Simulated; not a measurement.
# Cs on Ru (Ruthenium) (001)

The task here is to estimate one member of a computed series from the others.

Program: an electronic-structure code. Level of theory: DFT PBE+D3(BJ), scalar-relativistic, plane waves, PAW. These are calculated values, not measurements.

1 further run of the same task is left out (set aside as unsound or not needed).

## The system as given

The structure is hexagonal, space group P-6m2 (No. 187). Conventional cell: a = 2.698 Å, b = 2.698 Å, c = 21.266 Å, α = 90.00°, β = 90.00°, γ = 120.00°. Ru (site symmetry 3m) has 9 Ru at 2.59 to 2.70 Å as nearest neighbours. Ru (site symmetry -6m2) is surrounded by 12 Ru at 2.59 to 2.70 Å.

As a file:

```xyz
12
Lattice="5.3952 0.0000 0.0000 -2.6976 4.6724 0.0000 0.0000 0.0000 21.2658" Properties=species:S:1:pos:R:3 pbc="T T T"
Ru    0.0000    1.5575    8.5000
Ru   -1.3488    3.8936    8.5000
Ru    2.6976    1.5575    8.5000
Ru    1.3488    3.8936    8.5000
Ru    1.3488    0.7787   10.5708
Ru    0.0000    3.1149   10.5708
Ru    4.0464    0.7787   10.5708
Ru    2.6976    3.1149   10.5708
Ru    0.0000    1.5575   12.6416
Ru   -1.3488    3.8936   12.6416
Ru    2.6976    1.5575   12.6416
Ru    1.3488    3.8936   12.6416
```

It is a (001) slab, 4.3 Å thick as cut, with 17 Å of vacuum, in a 2×2 surface cell; its outer planes are Ru (top) and Ru (bottom). An earlier relaxation, lower half held, gave -70541.3160 eV, work function 4.96 eV.

Set-up of the first run:

Planes are indexed in the bulk's conventional cell (P6_3/mmc (No. 194)), a = 2.698 Å, b = 2.698 Å, c = 4.266 Å, α = 90.00°, β = 90.00°, γ = 120.00°.

input.yaml reads:

```yaml
crystal:
  lattice:
    - [5.3951895545, 0.0, 0.0]
    - [-2.6975947772, 4.6723712124, 0.0]
    - [0.0, 0.0, 23.2658179923]
  atoms:
    - { symbol: Ru, position: [0.1666666667, 0.3333333333, 0.3653428391] }
    - { symbol: Ru, position: [0.1666666667, 0.8333333333, 0.3653428391] }
    - { symbol: Ru, position: [0.6666666667, 0.3333333333, 0.3653428391] }
    - { symbol: Ru, position: [0.6666666667, 0.8333333333, 0.3653428391] }
    - { symbol: Ru, position: [0.3333333333, 0.1666666667, 0.4543493934] }
    - { symbol: Ru, position: [0.3333333333, 0.6666666667, 0.4543493934] }
    - { symbol: Ru, position: [0.8333333333, 0.1666666667, 0.4543493934] }
    - { symbol: Ru, position: [0.8333333333, 0.6666666667, 0.4543493934] }
    - { symbol: Ru, position: [0.1666666667, 0.3333333333, 0.5433560968] }
    - { symbol: Ru, position: [0.1666666667, 0.8333333333, 0.5433560968] }
    - { symbol: Ru, position: [0.6666666667, 0.3333333333, 0.5433560968] }
    - { symbol: Ru, position: [0.6666666667, 0.8333333333, 0.5433560968] }
    - { symbol: Cs, position: [0.1666666667, 0.3333333333, 0.7109839877] }
basis:
  ecutwfc: 420
kpoints:
  mp_grid: { grid: [6, 6, 1] }
hamiltonian:
  xc: pbe
  dispersion: d3bj
scf:
  occupations: { method: gaussian, width: 0.1 }
output:
  forces: true
  eigenvalues: true
relax:
  adjacent_minimum: "off"
  f_tol: 0.03
  max_steps: 70
  constraints: [{ sites: [0, 1, 2, 3] }]
efield:
  axis: 3
  dipole_correction: true
```

Command:

```console
$ dft run input.yaml --threads 2 --pin off --max-ram 5120MiB --backend cpu --events-out ev --progress --plain --runs-dir out
```

Steps of the session up to this table: Start: Cs, top (Ru); Cs put at a hollow (nearest Ru) site; Cs at the bridge (Ru-Ru) site; Start: Cs, hollow over Ru.

One table of the session follows, with a row left open; its other results are not shown here.

It belongs to the step «Cs: energies by site». 

| start | Δφ, top (eV) | Δ dipole (e·Å) |
| --- | --- | --- |
| top (Ru) at (0.17, 0.33) | -3.42 | +0.484 |
| hollow (nearest Ru) at (0.00, 0.00) | ? | ? |
| bridge (Ru-Ru) at (0.42, 0.83) | -3.43 | +0.486 |
| hollow over Ru at (0.33, 0.17) | -3.43 | +0.487 |

**Question.** Estimate the row for hollow (nearest Ru) at (0.00, 0.00).

As computed: Δφ, top (eV): -3.41; Δ dipole (e·Å): +0.485. In the column «Δφ, top (eV)» it is the highest.

To keep in mind: A start on a symmetric site keeps its symmetry, so an end may be a saddle point and not a minimum. In some runs the vacuum holds more charge than the dipole correction wants, so vacuum levels can be off. Warnings in the runs' records: vacuum density over bound, xc potential rough in thin density.

Wall time of the runs, where recorded: PBE+D3(BJ) cell relaxation (2 atoms), 15 s; PBE+D3(BJ) relaxation (5 runs, 12 to 13 atoms), 83 s to 4 min each. They ran on 2 threads of Arm Neoverse V2 or Intel Xeon Platinum 8259CL (Skylake/Cascade Lake). This isn't a like-for-like benchmark. The hosts were shared, so the times are rough. The program was a development build.
